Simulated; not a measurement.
# CH₃BBrF: a spread of methods and bases

Aim: run CH₃BBrF under a spread of inputs, and see what each costs and gives.

The runs use an electronic-structure code, Gaussian basis; the settings change from run to run.

## 1. The relaxed structure

The structure was relaxed beforehand with PBE0-D4 in a triple-zeta def2 set.

SMILES `BC(F)Br`, 7 atoms, charge 0, spin multiplicity 1.

Atoms are counted from 1 here; the program's logs count them from 0.

Bond lengths: B1–C2 1.547 Å, B1–H5 1.191 Å, B1–H6 1.191 Å, C2–F3 1.333 Å, C2–Br4 2.055 Å, C2–H7 1.088 Å. Angles: C2–B1–H5 117.9°, C2–B1–H6 118.1°, H5–B1–H6 123.3°, B1–C2–F3 121.4°, B1–C2–Br4 77.0°, B1–C2–H7 124.6°, F3–C2–Br4 110.5°, F3–C2–H7 110.2°, Br4–C2–H7 103.7°.

## 2. LC-wPBE/6-31G

Options: the search for lower states set to off.

File in.yaml:

```yaml
crystal:
  periodic: [false, false, false]
  atoms:
    - {symbol: B, position_ang: [-0.385182, 0.764566, 0.019436]}
    - {symbol: C, position_ang: [0.603884, -0.423236, 0.081255]}
    - {symbol: F, position_ang: [0.880414, -1.036815, 1.231431]}
    - {symbol: Br, position_ang: [-1.060801, -1.250995, -0.793466]}
    - {symbol: H, position_ang: [-0.333041, 1.485330, -0.927544]}
    - {symbol: H, position_ang: [-1.037917, 1.001295, 0.986551]}
    - {symbol: H, position_ang: [1.393841, -0.608044, -0.643464]}
basis:
  gaussian: {orbitals: 6-31G}
hamiltonian: {xc: {name: LC-wPBE}}
scf: {lower_state_search: off}
```

Run with:

```console
$ dft run in.yaml --threads 2 --pin off --events-out ev --progress --plain --max-ram 4352MiB
```

Standard output:

```text
Functional definition: LC-wPBE
  name "LC-wPBE"
  cite "Vydrov & Scuseria, J. Chem. Phys. 125, 234109 (2006) doi:10.1063/1.2409292"
  cite "Heyd & Scuseria, J. Chem. Phys. 120, 7274 (2004) doi:10.1063/1.1668634"
  cite "Ernzerhof & Perdew, J. Chem. Phys. 109, 3313 (1998) doi:10.1063/1.476928"
  cite "Perdew, Burke & Ernzerhof, Phys. Rev. Lett. 77, 3865 (1996) doi:10.1103/PhysRevLett.77.3865"
  parent pbe
  parameter omega = 0.4/bohr
  exchange = pbe_x_sr(omega) + exact_x_lr(omega)
  correlation = pbe_c
these checks for a lower state are left out or cut short: stability, starts, cluster_reference, orbital_swaps, neighbouring_geometries, increment
683 factors; integrals over basis functions are off by at most 3.9e-4 eV
255 factors; integrals over basis functions are off by at most 3.2e-5 eV
mean field evaluation 1: about -74499.4119 eV, gradient 2.2e1 eV
mean field evaluation 2: about -74499.8144 eV, gradient 2.1e1 eV
mean field evaluation 4: about -74500.4864 eV, gradient 8.1e-1 eV
mean field evaluation 8: about -74500.4751 eV, gradient 7.4e-2 eV
mean field evaluation 16: about -74500.4751 eV, gradient 2.1e-5 eV
mean field -74500.47508137 eV, -2737.8419610045 hartree, gradient 6.7e-6 eV, S^2 0.000000; 0 other end points of the search recorded, 0 dependent functions left out
reference -74500.47508137 eV, -2737.8419610047 hartree; 29, 29 occupied and 33, 33 virtual orbitals, 683 factors
Total energy: -74500.47508137 eV, -2737.8419610047 hartree
Checks for a lower state left out: stability, starts, cluster_reference, orbital_swaps, neighbouring_geometries, increment
```

Run time: 0.95 s. Hardware: 2 threads of Arm Neoverse V1, shared host.

## 3. PBE/STO-3G

Options: atoms shaken by 0.08 Å, D3(BJ) with three-body dispersion.

File in.yaml:

```yaml
crystal:
  periodic: [false, false, false]
  atoms:
    - {symbol: B, position_ang: [-0.473804, 0.717357, 0.045660]}
    - {symbol: C, position_ang: [0.659952, -0.514746, 0.114458]}
    - {symbol: F, position_ang: [0.807483, -1.062215, 1.238906]}
    - {symbol: Br, position_ang: [-0.997431, -1.295352, -0.879947]}
    - {symbol: H, position_ang: [-0.274624, 1.536317, -0.960349]}
    - {symbol: H, position_ang: [-0.991531, 0.971796, 0.987561]}
    - {symbol: H, position_ang: [1.340282, -0.672652, -0.684032]}
basis:
  gaussian: {orbitals: STO-3G}
hamiltonian: {xc: {name: PBE}, dispersion: d3bjatm}
output: {forces: true}
```

Launched as before.

Standard output (excerpt; [...] marks lines left out):

```text
Functional definition: PBE
  name "PBE"
  cite "Perdew, Burke & Ernzerhof, Phys. Rev. Lett. 77, 3865 (1996) doi:10.1103/PhysRevLett.77.3865"
  parent pbe
[...]
431 factors; integrals over basis functions are off by at most 6.8e-5 eV
[...]
mean field -73680.23078176 eV, -2707.6985389755 hartree, gradient 4.6e-5 eV, S^2 0.000000; 0 other end points of the search recorded, 0 dependent functions left out
[...]
reference -73680.23079737 eV, -2707.6985395492 hartree; 29, 29 occupied and 7, 7 virtual orbitals, 431 factors
Total energy: -73680.36125218 eV, -2707.7033336750 hartree
Atom 0 at    -0.473804     0.717357     0.045660 Å, force     3.572638    -0.694432    -5.544835 eV/Å
Atom 1 at     0.659952    -0.514746     0.114458 Å, force    -4.478786     5.431517    -3.481793 eV/Å
Atom 2 at     0.807483    -1.062215     1.238906 Å, force     2.022725    -3.565836     6.074742 eV/Å
Atom 3 at    -0.997431    -1.295352    -0.879947 Å, force    -1.213544     0.640409    -0.076370 eV/Å
Atom 4 at    -0.274624     1.536317    -0.960349 Å, force    -0.791748    -1.807339     2.388863 eV/Å
Atom 5 at    -0.991531     0.971796     0.987561 Å, force    -1.559200     0.417058     2.033308 eV/Å
Atom 6 at     1.340282    -0.672652    -0.684032 Å, force     2.447915    -0.421377    -1.393915 eV/Å
Dipole moment:     0.266262    -0.317577     0.019739 e Å
```

It took 0.7 s on 2 threads of Arm Neoverse V1, shared host.

Largest force 7.854 eV/Å, dipole 1.99 D.

## 4. revPBE0/def2-TZVPD

This run has charge +1, multiplicity 2, a grid of angular degree 11, D4 dispersion, the search for lower states set to off.

File in.yaml:

```yaml
crystal:
  periodic: [false, false, false]
  atoms:
    - {symbol: B, position_ang: [-0.385182, 0.764566, 0.019436]}
    - {symbol: C, position_ang: [0.603884, -0.423236, 0.081255]}
    - {symbol: F, position_ang: [0.880414, -1.036815, 1.231431]}
    - {symbol: Br, position_ang: [-1.060801, -1.250995, -0.793466]}
    - {symbol: H, position_ang: [-0.333041, 1.485330, -0.927544]}
    - {symbol: H, position_ang: [-1.037917, 1.001295, 0.986551]}
    - {symbol: H, position_ang: [1.393841, -0.608044, -0.643464]}
basis:
  gaussian: {orbitals: def2-TZVPD, final_grid: {core_spheres: 5, valence_spheres: 4, degree: 11}}
total_charge: 1
magnetization: {spin_polarized: true, initial_magnetization: 1}
hamiltonian: {xc: {name: revPBE0}, dispersion: d4}
scf: {lower_state_search: off}
output: {forces: true}
```

The command is unchanged.

Standard output (excerpt; [...] marks lines left out):

```text
Functional definition: revPBE0
  name "revPBE0"
  cite "Zhang & Yang, Phys. Rev. Lett. 80, 890 (1998) doi:10.1103/PhysRevLett.80.890"
  cite "Adamo & Barone, J. Chem. Phys. 110, 6158 (1999) doi:10.1063/1.478522"
  cite "Perdew, Burke & Ernzerhof, Phys. Rev. Lett. 77, 3865 (1996) doi:10.1103/PhysRevLett.77.3865"
[...]
1161 factors; their error is unknown
[...]
mean field -74508.81020019 eV, -2738.1482709715 hartree, gradient 6.8e-6 eV, S^2 0.755053; 0 other end points of the search recorded, 0 dependent functions left out
[...]
reference -74508.81023729 eV, -2738.1482723347 hartree; 29, 28 occupied and 169, 170 virtual orbitals, 1161 factors
Total energy: -74509.09141582 eV, -2738.1586054552 hartree
Atom 0 at    -0.385182     0.764566     0.019436 Å, force    -0.120784    -0.265692     0.792430 eV/Å
Atom 1 at     0.603884    -0.423236     0.081255 Å, force     1.892929    -0.591301     0.908678 eV/Å
Atom 2 at     0.880414    -1.036815     1.231431 Å, force    -0.539915     0.582717    -0.900644 eV/Å
Atom 3 at    -1.060801    -1.250995    -0.793466 Å, force    -0.703201    -0.054314    -0.034001 eV/Å
Atom 4 at    -0.333041     1.485330    -0.927544 Å, force     0.065334     0.255715    -0.422434 eV/Å
Atom 5 at    -1.037917     1.001295     0.986551 Å, force    -0.560542     0.094581    -0.125391 eV/Å
Atom 6 at     1.393841    -0.608044    -0.643464 Å, force    -0.033820    -0.021705    -0.218638 eV/Å
Dipole moment:     0.121506     0.324884    -0.263660 e Å
Checks for a lower state left out: stability, starts, cluster_reference, orbital_swaps, neighbouring_geometries, increment
```

It took 6.5 s on 2 threads of Arm Neoverse V1, shared host; peak memory 0.54 GiB.

Largest force 2.181 eV/Å, ⟨S²⟩ 0.755.

## 5. B97/ANO-RCC-VTZP

Changes to in.yaml since step 4:

```diff
@@ -11,7 +11,4 @@
 basis:
-  gaussian: {orbitals: def2-TZVPD, final_grid: {core_spheres: 5, valence_spheres: 4, degree: 11}}
-total_charge: 1
-magnetization: {spin_polarized: true, initial_magnetization: 1}
-hamiltonian: {xc: {name: revPBE0}, dispersion: d4}
-scf: {lower_state_search: off}
+  gaussian: {orbitals: ANO-RCC-VTZP}
+hamiltonian: {xc: {name: B97}}
 output: {forces: true}
```

Launched as before.

Standard output (excerpt; [...] marks lines left out):

```text
Functional definition: B97
  name "B97"
  cite "Becke, J. Chem. Phys. 107, 8554 (1997) doi:10.1063/1.475007"
[...]
      + integral(e_c_pw_opposite_spin*poly(b97_u_opposite, cos0, cos1, cos2))
1337 factors; their error is unknown
[...]
mean field -75399.07313692 eV, -2770.8648304546 hartree, gradient 2.0e-5 eV, S^2 0.000000; 0 other end points of the search recorded, 0 dependent functions left out
[...]
reference -75399.07317029 eV, -2770.8648316809 hartree; 29, 29 occupied and 146, 146 virtual orbitals, 1337 factors
Total energy: -75399.07317029 eV, -2770.8648316809 hartree
Relativity: scalar
Atom 0 at    -0.385182     0.764566     0.019436 Å, force    -0.062319     0.244241     0.043627 eV/Å
Atom 1 at     0.603884    -0.423236     0.081255 Å, force     0.186617     0.184956    -0.179016 eV/Å
Atom 2 at     0.880414    -1.036815     1.231431 Å, force     0.095319    -0.159910     0.288199 eV/Å
Atom 3 at    -1.060801    -1.250995    -0.793466 Å, force    -0.252175    -0.237279    -0.168719 eV/Å
Atom 4 at    -0.333041     1.485330    -0.927544 Å, force    -0.003147    -0.020589     0.053641 eV/Å
Atom 5 at    -1.037917     1.001295     0.986551 Å, force     0.029311     0.003568    -0.050086 eV/Å
Atom 6 at     1.393841    -0.608044    -0.643464 Å, force     0.006394    -0.014987     0.012355 eV/Å
Dipole moment:     0.187165    -0.044509    -0.179313 e Å
```

Run time: 15 s. Hardware: 2 threads of Arm Neoverse V1, shared host; peak memory 0.57 GiB.

Largest force 0.385 eV/Å, dipole 1.26 D.

## 6. B3LYP5/x2c-TZVPPall

This run has unrestricted orbitals, atoms shaken by 0.03 Å, a point charge of 1.00 e beside it.

File in.yaml:

```yaml
crystal:
  periodic: [false, false, false]
  atoms:
    - {symbol: B, position_ang: [-0.412440, 0.742861, -0.022394]}
    - {symbol: C, position_ang: [0.645627, -0.409133, 0.133610]}
    - {symbol: F, position_ang: [0.913184, -0.993585, 1.242920]}
    - {symbol: Br, position_ang: [-1.080915, -1.230956, -0.782548]}
    - {symbol: H, position_ang: [-0.311237, 1.512289, -0.898976]}
    - {symbol: H, position_ang: [-1.040155, 0.951227, 0.995229]}
    - {symbol: H, position_ang: [1.355785, -0.592301, -0.653035]}
basis:
  gaussian: {orbitals: x2c-TZVPPall, point_charges: [{charge: 1.00, position_ang: [4.793, -0.975, -0.374]}]}
magnetization: {spin_polarized: true, initial_magnetization: 0}
hamiltonian: {xc: {name: B3LYP5}}
output: {forces: true}
```

The command is unchanged.

Standard output (excerpt; [...] marks lines left out):

```text
Functional definition: B3LYP5
  name "B3LYP5"
  cite "Stephens, Devlin, Chabalowski & Frisch, J. Phys. Chem. 98, 11623 (1994) doi:10.1021/j100096a001"
  cite "Becke, Phys. Rev. A 38, 3098 (1988) doi:10.1103/PhysRevA.38.3098"
  cite "Lee, Yang & Parr, Phys. Rev. B 37, 785 (1988) doi:10.1103/PhysRevB.37.785"
  cite "Vosko, Wilk & Nusair, Can. J. Phys. 58, 1200 (1980) doi:10.1139/p80-159"
[...]
1097 factors; their error is unknown
[...]
mean field -75398.29142193 eV, -2770.8361029584 hartree, gradient 4.5e-5 eV, S^2 0.000000; 0 other end points of the search recorded, 0 dependent functions left out
[...]
reference -75398.29164912 eV, -2770.8361113074 hartree; 29, 29 occupied and 154, 154 virtual orbitals, 1097 factors
Total energy: -75398.29164912 eV, -2770.8361113074 hartree
Relativity: scalar
Atom 0 at    -0.412440     0.742861    -0.022394 Å, force     0.184325    -0.180208     1.542204 eV/Å
Atom 1 at     0.645627    -0.409133     0.133610 Å, force    -1.735594     1.711753    -2.243743 eV/Å
Atom 2 at     0.913184    -0.993585     1.242920 Å, force     0.757894    -1.076378     1.937423 eV/Å
Atom 3 at    -1.080915    -1.230956    -0.782548 Å, force    -0.052301    -0.227140    -0.133430 eV/Å
Atom 4 at    -0.311237     1.512289    -0.898976 Å, force    -0.020367     0.093020    -0.357323 eV/Å
Atom 5 at    -1.040155     0.951227     0.995229 Å, force     0.202015     0.011175    -0.634645 eV/Å
Atom 6 at     1.355785    -0.592301    -0.653035 Å, force     0.630183    -0.321284    -0.137185 eV/Å
Dipole moment:    -0.023806    -0.081540    -0.145851 e Å
```

Wall time 8 s (2 threads of Arm Neoverse V1, shared host); peak memory 0.53 GiB.

Largest force 3.313 eV/Å, dipole 0.81 D, ⟨S²⟩ 0.000.

(Continued in part 2 of 2.)
